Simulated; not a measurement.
# Taking charge from the 2p level of C in fractions

What happens to E and to the 2p eigenvalue of C when a fraction of an electron is removed? The exact functional would give straight lines between whole numbers for a frontier level.

The numbers are computed with a radial shooting solver on a logarithmic mesh, Libxc functionals (non-relativistic Kohn-Sham, PBE, spin-unpolarised, spherical densities, point nucleus), except any that are marked as measured or tabulated.

### Step 1. What is computed

```
element       : carbon (Z = 6)
charge        : 0
electrons     : 6
configuration : [He] 2s2 2p2
```

Outer shells as boxes (Hund's rule):

C
```
[He] core
2s [↑↓]
2p [↑ ][↑ ][  ]
```

### Step 2. Start: [He] 2s2 2p2

Settings of this run:

```text
Z 6
configuration [He] 2s2 2p2
relativity non-relativistic
functional pbe,pbe
spin unpolarised
nucleus point
```

### Step 3. 0.1 electron removed from 2p

Settings of this run:

```text
Z 6
configuration [He] 2s2 2p1.9
relativity non-relativistic
functional pbe,pbe
spin unpolarised
nucleus point
```

### Step 4. 0.2 electron removed from 2p

Settings of this run:

```text
Z 6
configuration [He] 2s2 2p1.8
relativity non-relativistic
functional pbe,pbe
spin unpolarised
nucleus point
```

### Step 5. 0.3 electron removed from 2p

Settings of this run:

```text
Z 6
configuration [He] 2s2 2p1.7
relativity non-relativistic
functional pbe,pbe
spin unpolarised
nucleus point
```

### Step 6. 0.4 electron removed from 2p

Settings of this run:

```text
Z 6
configuration [He] 2s2 2p1.6
relativity non-relativistic
functional pbe,pbe
spin unpolarised
nucleus point
```

### Step 7. 0.5 electron removed from 2p

Settings of this run:

```text
Z 6
configuration [He] 2s2 2p1.5
relativity non-relativistic
functional pbe,pbe
spin unpolarised
nucleus point
```

### Step 8. 0.6 electron removed from 2p

Settings of this run:

```text
Z 6
configuration [He] 2s2 2p1.4
relativity non-relativistic
functional pbe,pbe
spin unpolarised
nucleus point
```

### Step 9. 0.7 electron removed from 2p

Settings of this run:

```text
Z 6
configuration [He] 2s2 2p1.3
relativity non-relativistic
functional pbe,pbe
spin unpolarised
nucleus point
```

### Step 10. 0.8 electron removed from 2p

Settings of this run:

```text
Z 6
configuration [He] 2s2 2p1.2
relativity non-relativistic
functional pbe,pbe
spin unpolarised
nucleus point
```

### Step 11. 0.9 electron removed from 2p

Settings of this run:

```text
Z 6
configuration [He] 2s2 2p1.1
relativity non-relativistic
functional pbe,pbe
spin unpolarised
nucleus point
```

### Step 12. 1 electron removed from 2p

Settings of this run:

```text
Z 6
configuration [He] 2s2 2p1
relativity non-relativistic
functional pbe,pbe
spin unpolarised
nucleus point
```

What does the calculation give? Wanted: for each run, removed; E − E(0); eigenvalue; E minus straight line.

The runs gave:

```tsv
removed (e)	E − E(0) (eV)	eigenvalue (eV)	E minus straight line (eV)
0	0.000	-5.289	0.000
0.1	0.579	-6.301	-0.507
0.2	1.261	-7.352	-0.912
0.3	2.051	-8.441	-1.209
0.4	2.951	-9.565	-1.395
0.5	3.965	-10.724	-1.468
0.6	5.097	-11.917	-1.422
0.7	6.349	-13.142	-1.256
0.8	7.726	-14.400	-0.966
0.9	9.230	-15.689	-0.548
1	10.865	-17.008	0.000
```

Removing the whole electron costs 10.865 eV, against 5.289 eV from minus the starting eigenvalue. Slater's transition state, half an electron removed, gives 10.724 eV. The trapezoid integral of minus the eigenvalue gives 10.868 eV over the range, against 10.865 eV from the energies (Janak's theorem). The eigenvalue moves by 11.7 eV per electron. E bends below the straight line by 1.47 eV at 0.5 electron removed: the delocalisation error of the functional. NIST lists 11.260 eV (measured) for the ionisation energy of C.

**Sources of the measured values.**

From NIST: ionisation energy of C 11.2603 eV.

Timing: 11 timed runs behind this needed 0.04 s of wall time each, on one thread (processor not recorded).
